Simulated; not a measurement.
# TaN: a line through a two-coordinate scan

Aim: follow the energy of TaN (P-6m2, No. 187; 2 atoms in the cell) along one coordinate, lattice constant c, with the other held at lattice constant a (and b) = 2.994 Å.

Computed with an electronic-structure code (DFT PBE, scalar-relativistic, plane waves, PAW, unless a step's input says otherwise).

1 further run of the same task is left out (set aside as unsound or not needed).

### 1 The structure to begin with

Symmetry: P-6m2, No. 187, hexagonal system. Conventional cell: a = 2.950 Å, b = 2.950 Å, c = 2.898 Å, α = 90.00°, β = 90.00°, γ = 120.00°. Around Ta (site symmetry -6m2) lie 6 N at 2.24 Å. N (site symmetry -6m2) is surrounded by 6 Ta at 2.24 Å.

As a file:

```xyz
2
Lattice="2.9502 0.0000 0.0000 -1.4751 2.5550 0.0000 0.0000 0.0000 2.8978" Properties=species:S:1:pos:R:3 pbc="T T T"
Ta    0.0000    1.7033    1.4489
N     0.0000    0.0000    0.0000
```

This cell was relaxed beforehand with the same method: volume 10.92 Å³/atom, gap on the mesh none (metal).

### 2 The scan

The energy is mapped over the lattice constants a and c of the conventional cell.

- lattice constant a (and b): 5 values from 2.862 to 3.039 Å
- lattice constant c: 5 values from 2.666 to 3.130 Å

Nothing else is relaxed (symmetry fixes all fractional coordinates). Energies count from the relaxed crystal. Points are written as (first, second).

### 3 Point (2.994 Å, 2.666 Å)

input.yaml

```yaml
crystal:
  lattice:
    - [2.9945, 0.0, 0.0]
    - [-1.49725, 2.5933130716, 0.0]
    - [0.0, 0.0, 2.666]
  atoms:
    - { symbol: Ta, position: [0.3333333333, 0.6666666667, 0.5] }
    - { symbol: "N", position: [0.0, 0.0, 0.0] }
basis:
  ecutwfc: 520.0
kpoints:
  mp_grid: { grid: [18, 18, 16] }
hamiltonian:
  xc: pbe
scf:
  occupations: { method: gaussian, width: 0.15 }
output:
  forces: true
  stress: true
  eigenvalues: true
  write_density: true
  write_potential: true
  elf: true
  volumetric_format: npy
```

Run with:

```console
$ dft run input.yaml --threads 1 --pin off --max-ram 2048MiB --backend cpu --events-out ev --progress --plain --runs-dir out
```

The log of the run:

```text
Warning: RAYON_NUM_THREADS=1 ignored (pool sized by the plan → 1); use --threads N
Engine: dft, aarch64-unknown-linux-gnu
Pseudopotentials: kind: paw
Pseudopotential: Ta, paw, valence charge 13, recommended cutoff 420 eV (normal), Ta.paw
Pseudopotential: N, paw, valence charge 5, recommended cutoff 420 eV (normal), N.paw
Functional definition: PBE
  parameter kappa = 0.804
  parameter beta = 0.06672455060314922
  exchange = pbe_x(kappa = kappa, mu = beta*pi^2/3)
  correlation = pbe_c(beta = beta)
Crystal: 2 atoms, lattice volume = 20.703 Å³
Basis set: ecut = 520 eV, 573 PW (Γ), exchange–correlation on 48×48×40 points (8 copies of the dense FFT grid, shifted against one another)
Bands: 13, of which v1, the nominal top of the filled ones, is band 9 counted from 1 (8 counted from 0)
Symmetry: 12 space group operations
Space group: P-6m2 (ITA 187), of the structure as read, at distance tolerance 2.7e-5 Å
k-points: 333 of 5184 (time reversal used)
Non-local potential: Ta, projectors of the file, l = 0: 3, l = 1: 2, l = 2: 2, l = 3: 1
Non-local potential: N, projectors of the file, l = 0: 2, l = 1: 2, l = 2: 1
PAW form: soft (Blöchl's): semilocal exchange-correlation on the pseudo side does not see the compensation charge
PAW one-centre angular grid: Ta, 590 points (default); XC on 64 Gauss nodes
PAW one-centre angular grid: N, 110 points (default); XC on 64 Gauss nodes
Initial density: superposition of atomic densities (neutral atoms: chi_scale 0, normalization atom), corrected by the library's trained network
Initial wavefunctions: pseudopotential atomic-orbital guess
Functional: x = pbe(κ = 0.804, μ = 0.2195149727645171), c = pbe(β = 0.06672455060314922)
SCF iter   1: F=—  HF=-10318.147119 eV  |F-HF|=—  |Δ(HF+E_count)|=         —  Δρ=1.02e-2  dr2=1.53e-2  ethr=1.77e-3  ⟨swp⟩=5.3  Hψ=21401  notcnv=0
preconditioner: auto → none  [metal: Δε(μ)=0.011 eV  Ē_g=11.454 eV  σ=0.150 eV  W_gap=0.04  n_scr=8 (ndim 8)  ℏωp=25.8 eV  f_vac=0.000  D(μ)=0.16/eV (n_scr^D=0)  sad-step TF]
SCF iter   2: F=—  HF=-10318.147606 eV  |F-HF|=—  |Δ(HF+E_count)|=   4.87e-4  Δρ=6.49e-3  dr2=7.59e-3  ethr=8.51e-5  ⟨swp⟩=1.3  Hψ=7245  notcnv=0
SCF iter   3: F=—  HF=-10318.146585 eV  |F-HF|=—  |Δ(HF+E_count)|=   1.02e-3  Δρ=1.03e-3  dr2=7.17e-5  ethr=4.22e-5  ⟨swp⟩=2.7  Hψ=6777  notcnv=0
SCF iter   4: F=—  HF=-10318.146615 eV  |F-HF|=—  |Δ(HF+E_count)|=   3.08e-5  Δρ=1.91e-4  dr2=8.03e-6  ethr=3.99e-7  ⟨swp⟩=2.0  Hψ=7296  notcnv=0
SCF iter   5: F=—  HF=-10318.146612 eV  |F-HF|=—  |Δ(HF+E_count)|=   3.45e-6  Δρ=4.13e-5  dr2=2.11e-7  ethr=4.46e-8  ⟨swp⟩=2.0  Hψ=6898  notcnv=0
SCF iter   6: F=-10318.146612 eV  HF=-10318.146612 eV  |F-HF|=9.42e-10  |Δ(HF+E_count)|=   2.48e-8  Δρ=4.00e-6  dr2=1.05e-9  ethr=5.56e-10  ⟨swp⟩=9.9  Hψ=30997  notcnv=0
SCF 1 converged in 6 iterations: F = -10318.146612 eV  dr2 = 1.05e-9
SCF converged after 6 iterations
Free energy (F): -10318.146612 eV
Harris-Foulkes:  -10318.146612 eV  (|F-HF|=9.42e-10)
Internal energy: -10318.144854 eV  (E = F + TS)
E sigma→0 (E₀):  -10318.145733 eV
Entropy (-TS):   -0.001758 eV (-0.879 meV/atom)
Fermi energy:    21.235459 eV
--- Per-component energies (eV) ---
  E_band       = -36.607912
  E_kinetic    = 504.205958
  E_local      = -588.871843  (includes V_loc(G=0)·N_el)
  E_nonlocal   = 60.870593
  E_hartree    = 202.463538
  E_xc         = -281.228679
  E_vxc        = -284.069769  (∫ρ·V_xc dr)
  E_paw        = -8525.060362  (= ΣΔE_a)
  E_vpaw       = -133.670072  (= ΣTr[D̂ρ^β])
  E_aug_tail   = 0.000071  (compensation charges beyond the density's cutoff)
  E_ewald      = -1690.524130
  E_smearing   = -0.001758  (= −TS)
  E_closure    = 0.000000  (closes the sum)
  Σ components = -10318.146612   (vs F -10318.146612, Δ=0.00e0)
--- Forces (eV/Å), atoms counted from 1 ---
  atom   1  Ta    -0.00000000     0.00000000     0.00000000
  atom   2  N      0.00000000     0.00000000     0.00000000
  max |Σ_I F_I| component: 2.22e-16 eV/Å
--- Stress (GPa, compression-positive) ---
        0.941028       0.000000       0.000000
       -0.000000       0.941028       0.000000
        0.000000       0.000000      75.376103
  P = ⅓ Tr σ = 25.7527 GPa (257.527 kbar)
--- Band table (eV; the first three rows and the last of 333) ---
  k-point 0: bands = ["-47.1466", "-13.3629", "-13.3629", "-13.1674", "3.0254", "15.6725", "15.6725", "16.8451", "18.8988", "22.9507", "25.5005", "25.5005", "25.7718"]
  k-point 1: bands = ["-47.1417", "-13.3563", "-13.3563", "-13.2407", "3.1241", "15.7133", "15.7133", "16.7310", "18.9568", "23.1180", "24.6047", "24.6047", "26.4543"]
  k-point 2: bands = ["-47.1279", "-13.4451", "-13.3371", "-13.3371", "3.4077", "15.8295", "15.8295", "16.2638", "19.3494", "23.5446", "23.5540", "23.5540", "26.8504"]
  k-point 332: bands = ["-46.9518", "-14.5876", "-13.7898", "-13.7096", "5.0998", "12.3550", "14.1826", "17.4139", "21.1159", "25.2572", "26.3561", "28.5263", "29.0416"]
```

It took 14 s on 1 thread of Arm Neoverse V1, shared host; peak memory 0.4 GiB.

Density in a lattice plane of the grid's cell (edges 2.99 and 2.67 Å, at 0.667 of the third edge), which holds Ta.

Values in e/Å³, 10 rows by 12 columns:
```
0.41 0.38 0.44 0.57 0.66 0.57 0.44 0.38 0.41 0.48 0.52 0.49
0.38 0.49 0.90 1.54 1.91 1.54 0.90 0.49 0.38 0.40 0.41 0.40
0.41 0.95 2.20 3.47 4.00 3.47 2.20 0.96 0.41 0.34 0.33 0.34
0.54 1.73 3.53 4.34 4.14 4.34 3.54 1.73 0.55 0.33 0.30 0.33
0.64 2.17 4.04 4.05 3.06 4.05 4.04 2.17 0.65 0.34 0.29 0.34
0.54 1.73 3.53 4.34 4.14 4.34 3.54 1.73 0.55 0.33 0.30 0.33
0.41 0.95 2.20 3.47 4.00 3.47 2.20 0.96 0.41 0.34 0.33 0.34
0.38 0.49 0.90 1.54 1.91 1.54 0.90 0.49 0.38 0.40 0.41 0.40
0.41 0.38 0.44 0.57 0.66 0.57 0.44 0.38 0.41 0.48 0.52 0.49
0.44 0.37 0.36 0.40 0.42 0.40 0.36 0.37 0.44 0.53 0.58 0.53
```
Columns run along the first of these edges and rows up along the second, over one cell in 12 and 10 even steps from the bottom left corner. Atoms in the plane (fractional): Ta at (0.33, 0.50).

ELF in the same plane.

Values, 10 rows by 12 columns:
```
0.44 0.27 0.22 0.29 0.34 0.29 0.22 0.27 0.44 0.58 0.62 0.58
0.24 0.16 0.31 0.55 0.65 0.55 0.31 0.16 0.24 0.42 0.49 0.42
0.14 0.29 0.59 0.72 0.73 0.72 0.59 0.29 0.14 0.26 0.33 0.26
0.21 0.53 0.68 0.49 0.28 0.49 0.68 0.54 0.21 0.21 0.28 0.21
0.28 0.64 0.66 0.25 0.00 0.24 0.66 0.64 0.28 0.21 0.27 0.22
0.21 0.53 0.68 0.49 0.28 0.49 0.68 0.54 0.21 0.21 0.28 0.21
0.14 0.29 0.59 0.72 0.73 0.72 0.59 0.29 0.14 0.26 0.33 0.26
0.24 0.16 0.31 0.55 0.65 0.55 0.31 0.16 0.24 0.42 0.49 0.42
0.44 0.27 0.22 0.29 0.34 0.29 0.22 0.27 0.44 0.58 0.62 0.58
0.54 0.38 0.29 0.30 0.31 0.30 0.29 0.38 0.54 0.64 0.66 0.64
```
Columns run along the first of these edges and rows up along the second, over one cell in 12 and 10 even steps from the bottom left corner. Atoms in the plane (fractional): Ta at (0.33, 0.50).

Both are smooth fields of the valence electrons: close to the nuclei they are not physical.

Maxima of ELF outside the ion cores: 0.82 in the shell around N, 0.7 Å from N; 0.80 between the atoms, 1.7 Å from Ta.

On the map this point reads 194 meV/atom.

### 4 Point (2.994 Å, 2.782 Å)

Edit input.yaml of step 3 so:

```diff
@@ -4,3 +4,3 @@
     - [-1.49725, 2.5933130716, 0.0]
-    - [0.0, 0.0, 2.666]
+    - [0.0, 0.0, 2.7819]
   atoms:
@@ -20,5 +20 @@
   eigenvalues: true
-  write_density: true
-  write_potential: true
-  elf: true
-  volumetric_format: npy
```

Run with:

```console
$ dft run input.yaml --threads 1 --pin off --max-ram 2048MiB --backend cpu --events-out ev --progress --plain --runs-dir out
```

The log of the run:

```text
Warning: RAYON_NUM_THREADS=1 ignored (pool sized by the plan → 1); use --threads N
Engine: dft, aarch64-unknown-linux-gnu
Pseudopotentials: kind: paw
Pseudopotential: Ta, paw, valence charge 13, recommended cutoff 420 eV (normal), Ta.paw
Pseudopotential: N, paw, valence charge 5, recommended cutoff 420 eV (normal), N.paw
Functional definition: PBE
  parameter kappa = 0.804
  parameter beta = 0.06672455060314922
  exchange = pbe_x(kappa = kappa, mu = beta*pi^2/3)
  correlation = pbe_c(beta = beta)
Crystal: 2 atoms, lattice volume = 21.603 Å³
Basis set: ecut = 520 eV, 599 PW (Γ), exchange–correlation on 48×48×48 points (8 copies of the dense FFT grid, shifted against one another)
Bands: 13, of which v1, the nominal top of the filled ones, is band 9 counted from 1 (8 counted from 0)
Symmetry: 12 space group operations
Space group: P-6m2 (ITA 187), of the structure as read, at distance tolerance 2.8e-5 Å
k-points: 333 of 5184 (time reversal used)
Non-local potential: Ta, projectors of the file, l = 0: 3, l = 1: 2, l = 2: 2, l = 3: 1
Non-local potential: N, projectors of the file, l = 0: 2, l = 1: 2, l = 2: 1
PAW form: soft (Blöchl's): semilocal exchange-correlation on the pseudo side does not see the compensation charge
PAW one-centre angular grid: Ta, 590 points (default); XC on 64 Gauss nodes
PAW one-centre angular grid: N, 110 points (default); XC on 64 Gauss nodes
Initial density: superposition of atomic densities (neutral atoms: chi_scale 0, normalization atom), corrected by the library's trained network
Initial wavefunctions: pseudopotential atomic-orbital guess
Functional: x = pbe(κ = 0.804, μ = 0.2195149727645171), c = pbe(β = 0.06672455060314922)
SCF iter   1: F=—  HF=-10318.437808 eV  |F-HF|=—  |Δ(HF+E_count)|=         —  Δρ=8.33e-3  dr2=8.45e-3  ethr=1.77e-3  ⟨swp⟩=5.4  Hψ=21483  notcnv=0
preconditioner: auto → none  [metal: Δε(μ)=0.055 eV  Ē_g=11.064 eV  σ=0.150 eV  W_gap=0.21  n_scr=8 (ndim 8)  ℏωp=25.3 eV  f_vac=0.000  D(μ)=0.08/eV (n_scr^D=0)  sad-step TF]
SCF iter   2: F=—  HF=-10318.439133 eV  |F-HF|=—  |Δ(HF+E_count)|=   1.32e-3  Δρ=5.25e-3  dr2=4.29e-3  ethr=4.69e-5  ⟨swp⟩=1.9  Hψ=7823  notcnv=0
SCF iter   3: F=—  HF=-10318.439036 eV  |F-HF|=—  |Δ(HF+E_count)|=   9.65e-5  Δρ=9.49e-4  dr2=6.64e-5  ethr=2.38e-5  ⟨swp⟩=2.5  Hψ=6499  notcnv=0
SCF iter   4: F=—  HF=-10318.439030 eV  |F-HF|=—  |Δ(HF+E_count)|=   6.46e-6  Δρ=1.40e-4  dr2=4.01e-6  ethr=3.69e-7  ⟨swp⟩=2.0  Hψ=7290  notcnv=0
SCF iter   5: F=—  HF=-10318.439029 eV  |F-HF|=—  |Δ(HF+E_count)|=   1.23e-6  Δρ=3.01e-5  dr2=1.43e-7  ethr=2.23e-8  ⟨swp⟩=3.0  Hψ=7268  notcnv=0
SCF iter   6: F=-10318.439029 eV  HF=-10318.439029 eV  |F-HF|=8.29e-10  |Δ(HF+E_count)|=   1.90e-9  Δρ=3.99e-6  dr2=1.54e-9  ethr=5.56e-10  ⟨swp⟩=5.7  Hψ=18854  notcnv=0
SCF 1 converged in 6 iterations: F = -10318.439029 eV  dr2 = 1.54e-9
SCF converged after 6 iterations
Free energy (F): -10318.439029 eV
Harris-Foulkes:  -10318.439029 eV  (|F-HF|=8.29e-10)
Internal energy: -10318.438156 eV  (E = F + TS)
E sigma→0 (E₀):  -10318.438592 eV
Entropy (-TS):   -0.000872 eV (-0.436 meV/atom)
Fermi energy:    20.217291 eV
--- Per-component energies (eV) ---
  E_band       = -53.003305
  E_kinetic    = 500.133394
  E_local      = -610.918764  (includes V_loc(G=0)·N_el)
  E_nonlocal   = 59.967743
  E_hartree    = 206.661442
  E_xc         = -280.146021
  E_vxc        = -282.633224  (∫ρ·V_xc dr)
  E_paw        = -8524.394530  (= ΣΔE_a)
  E_vpaw       = -132.874825  (= ΣTr[D̂ρ^β])
  E_aug_tail   = 0.000058  (compensation charges beyond the density's cutoff)
  E_ewald      = -1669.741477
  E_smearing   = -0.000872  (= −TS)
  E_closure    = -0.000000  (closes the sum)
  Σ components = -10318.439029   (vs F -10318.439029, Δ=0.00e0)
--- Forces (eV/Å), atoms counted from 1 ---
  atom   1  Ta    -0.00000000     0.00000000     0.00000000
  atom   2  N      0.00000000     0.00000000     0.00000000
  max |Σ_I F_I| component: 6.29e-16 eV/Å
--- Stress (GPa, compression-positive) ---
       -6.294369       0.000000      -0.000000
        0.000000      -6.294369      -0.000000
       -0.000000      -0.000000      30.639754
  P = ⅓ Tr σ = 6.0170 GPa (60.170 kbar)
--- Band table (eV; the first three rows and the last of 333) ---
  k-point 0: bands = ["-48.2309", "-14.4328", "-14.4003", "-14.4003", "2.4025", "15.2230", "15.2230", "16.0974", "17.6301", "21.9713", "24.0726", "24.0726", "24.3587"]
  k-point 1: bands = ["-48.2280", "-14.4833", "-14.3959", "-14.3959", "2.4887", "15.2586", "15.2586", "15.8628", "17.8017", "22.1351", "23.3244", "23.3244", "24.9351"]
  k-point 2: bands = ["-48.2196", "-14.6246", "-14.3834", "-14.3834", "2.7375", "15.2371", "15.3602", "15.3602", "18.3152", "22.4222", "22.4222", "22.5613", "25.3135"]
  k-point 332: bands = ["-48.0882", "-15.3776", "-14.8723", "-14.8057", "4.4038", "11.8572", "13.4994", "16.3764", "19.9900", "24.3188", "25.1796", "27.0774", "27.7691"]
```

Run time: 10 s. Hardware: 1 thread of Arm Neoverse V1, shared host; peak memory 0.42 GiB.

That is 48 meV/atom from the zero.

### 5 The run at (2.994 Å, 2.898 Å)

Edit input.yaml of step 4 so:

```diff
@@ -4,3 +4,3 @@
     - [-1.49725, 2.5933130716, 0.0]
-    - [0.0, 0.0, 2.7819]
+    - [0.0, 0.0, 2.8977748891]
   atoms:
@@ -20 +20,5 @@
   eigenvalues: true
+  write_density: true
+  write_potential: true
+  elf: true
+  volumetric_format: npy
```

Run with:

```console
$ dft run input.yaml --threads 1 --pin off --max-ram 2048MiB --backend cpu --events-out ev --progress --plain --runs-dir out
```

The log of the run:

```text
Warning: RAYON_NUM_THREADS=1 ignored (pool sized by the plan → 1); use --threads N
Engine: dft, aarch64-unknown-linux-gnu
Pseudopotentials: kind: paw
Pseudopotential: Ta, paw, valence charge 13, recommended cutoff 420 eV (normal), Ta.paw
Pseudopotential: N, paw, valence charge 5, recommended cutoff 420 eV (normal), N.paw
Functional definition: PBE
  parameter kappa = 0.804
  parameter beta = 0.06672455060314922
  exchange = pbe_x(kappa = kappa, mu = beta*pi^2/3)
  correlation = pbe_c(beta = beta)
Crystal: 2 atoms, lattice volume = 22.503 Å³
Basis set: ecut = 520 eV, 623 PW (Γ), exchange–correlation on 48×48×48 points (8 copies of the dense FFT grid, shifted against one another)
Bands: 13, of which v1, the nominal top of the filled ones, is band 9 counted from 1 (8 counted from 0)
Symmetry: 12 space group operations
Space group: P-6m2 (ITA 187), of the structure as read, at distance tolerance 2.8e-5 Å
k-points: 333 of 5184 (time reversal used)
Non-local potential: Ta, projectors of the file, l = 0: 3, l = 1: 2, l = 2: 2, l = 3: 1
Non-local potential: N, projectors of the file, l = 0: 2, l = 1: 2, l = 2: 1
PAW form: soft (Blöchl's): semilocal exchange-correlation on the pseudo side does not see the compensation charge
PAW one-centre angular grid: Ta, 590 points (default); XC on 64 Gauss nodes
PAW one-centre angular grid: N, 110 points (default); XC on 64 Gauss nodes
Initial density: superposition of atomic densities (neutral atoms: chi_scale 0, normalization atom), corrected by the library's trained network
Initial wavefunctions: pseudopotential atomic-orbital guess
Functional: x = pbe(κ = 0.804, μ = 0.2195149727645171), c = pbe(β = 0.06672455060314922)
SCF iter   1: F=—  HF=-10318.507980 eV  |F-HF|=—  |Δ(HF+E_count)|=         —  Δρ=7.45e-3  dr2=5.20e-3  ethr=1.77e-3  ⟨swp⟩=5.4  Hψ=21481  notcnv=0
preconditioner: auto → none  [metal: Δε(μ)=0.078 eV  Ē_g=10.661 eV  σ=0.150 eV  W_gap=0.29  n_scr=8 (ndim 8)  ℏωp=24.8 eV  f_vac=0.000  D(μ)=0.07/eV (n_scr^D=0)  sad-step TF]
SCF iter   2: F=—  HF=-10318.509519 eV  |F-HF|=—  |Δ(HF+E_count)|=   1.54e-3  Δρ=4.56e-3  dr2=2.50e-3  ethr=2.89e-5  ⟨swp⟩=1.9  Hψ=7963  notcnv=0
SCF iter   3: F=—  HF=-10318.509983 eV  |F-HF|=—  |Δ(HF+E_count)|=   4.64e-4  Δρ=6.75e-4  dr2=3.85e-5  ethr=1.39e-5  ⟨swp⟩=2.2  Hψ=6147  notcnv=0
SCF iter   4: F=—  HF=-10318.509973 eV  |F-HF|=—  |Δ(HF+E_count)|=   1.06e-5  Δρ=1.08e-4  dr2=1.73e-6  ethr=2.14e-7  ⟨swp⟩=2.0  Hψ=7271  notcnv=0
iter 5 did not close the SCF: its close was put off for the readings that it lacked (scf_convergence_deferred on its scf_iter line)
SCF iter   5: F=-10318.509973 eV  HF=-10318.509973 eV  |F-HF|=1.20e-9  |Δ(HF+E_count)|=   1.58e-7  Δρ=1.87e-5  dr2=6.21e-8  ethr=9.62e-9  ⟨swp⟩=2.0  Hψ=5746  notcnv=0
SCF iter   6: F=-10318.509973 eV  HF=-10318.509973 eV  |F-HF|=2.62e-10  |Δ(HF+E_count)|=   1.82e-8  Δρ=4.23e-6  dr2=2.18e-9  ethr=3.45e-10  ⟨swp⟩=6.6  Hψ=25656  notcnv=0
SCF 1 converged in 6 iterations: F = -10318.509973 eV  dr2 = 2.18e-9
SCF converged after 6 iterations
Free energy (F): -10318.509973 eV
Harris-Foulkes:  -10318.509973 eV  (|F-HF|=2.62e-10)
Internal energy: -10318.509240 eV  (E = F + TS)
E sigma→0 (E₀):  -10318.509606 eV
Entropy (-TS):   -0.000733 eV (-0.366 meV/atom)
Fermi energy:    19.299110 eV
--- Per-component energies (eV) ---
  E_band       = -68.206979
  E_kinetic    = 496.553066
  E_local      = -633.298607  (includes V_loc(G=0)·N_el)
  E_nonlocal   = 59.276128
  E_hartree    = 211.377506
  E_xc         = -279.152557
  E_vxc        = -281.312532  (∫ρ·V_xc dr)
  E_paw        = -8523.820974  (= ΣΔE_a)
  E_vpaw       = -132.179297  (= ΣTr[D̂ρ^β])
  E_aug_tail   = 0.000064  (compensation charges beyond the density's cutoff)
  E_ewald      = -1649.443866
  E_smearing   = -0.000733  (= −TS)
  E_closure    = 0.000000  (closes the sum)
  Σ components = -10318.509973   (vs F -10318.509973, Δ=0.00e0)
--- Forces (eV/Å), atoms counted from 1 ---
  atom   1  Ta    -0.00000000     0.00000000     0.00000000
  atom   2  N     -0.00000000     0.00000000     0.00000000
  max |Σ_I F_I| component: 5.92e-16 eV/Å
--- Stress (GPa, compression-positive) ---
      -11.627829       0.000000      -0.000000
        0.000000     -11.627829      -0.000000
       -0.000000      -0.000000      -3.884096
  P = ⅓ Tr σ = -9.0466 GPa (-90.466 kbar)
--- Band table (eV; the first three rows and the last of 333) ---
  k-point 0: bands = ["-49.2613", "-15.5798", "-15.3884", "-15.3884", "1.8445", "14.8105", "14.8105", "15.3242", "16.5026", "21.0718", "22.7552", "22.7552", "23.1020"]
  k-point 1: bands = ["-49.2595", "-15.6146", "-15.3856", "-15.3856", "1.9197", "14.8421", "14.8421", "14.9872", "16.7758", "21.2292", "22.1476", "22.1476", "23.5703"]
  k-point 2: bands = ["-49.2545", "-15.7124", "-15.3774", "-15.3774", "2.1378", "14.2741", "14.9325", "14.9325", "17.3576", "21.3708", "21.3708", "21.6478", "23.9261"]
  k-point 332: bands = ["-49.1504", "-16.1915", "-15.8857", "-15.8307", "3.7911", "11.4118", "12.8726", "15.4479", "18.9439", "23.3360", "24.0383", "25.6761", "26.4790"]
```

Run time: 14 s. Hardware: 1 thread of Arm Neoverse V1, shared host; peak memory 0.42 GiB.

Density in a lattice plane of the grid's cell (edges 2.99 and 2.90 Å, at 0.667 of the third edge), which holds Ta.

Ten even steps from '0' (0.28 e/Å³) to '9' (4.47 e/Å³):
```
000000000000000000000000
000000000000000000000000
000000000000000000000000
000001122211000000000000
000123445443210000000000
001235677765321000000000
012357899987532100000000
013579999999753100000000
024689987899864200000000
024689987899864200000000
024689987899864200000000
013579999999753100000000
012357899987532100000000
001235677765321000000000
000123445443210000000000
000001122211000000000000
000000000000000000000000
000000000000000000000000
000000000000000000000000
000000000000000000000000
```
Columns run along the first of these edges and rows up along the second, over one cell in 24 and 20 even steps from the bottom left corner. Atoms in the plane (fractional): Ta at (0.33, 0.50).

ELF in the same plane.

Ten even steps from '0' (0.01) to '9' (0.75):
```
764333333333334678888888
653222233322223567788877
432222334332222346677766
321124567654211234566654
212357899987532123445443
123578999998753212344432
135789988899875312233322
257998754568997522233322
368997421247998632233322
368987310137898633233323
368997421247998632233322
257998754568997522233322
135789988899875312233322
123578999998753212344432
212357899987532123445443
321124567654211234566654
432222334332222346677766
653222233322223567788877
764333333333334678888888
765433333333345678888888
```
Columns run along the first of these edges and rows up along the second, over one cell in 24 and 20 even steps from the bottom left corner. Atoms in the plane (fractional): Ta at (0.33, 0.50).

Both are smooth fields of the valence electrons: close to the nuclei they are not physical.

Maxima of ELF outside the ion cores: 0.83 in the shell around N, 0.7 Å from N; 0.81 between the atoms, 1.7 Å from Ta.

On the map this point reads 12 meV/atom.

(Continued in part 2 of 2.)
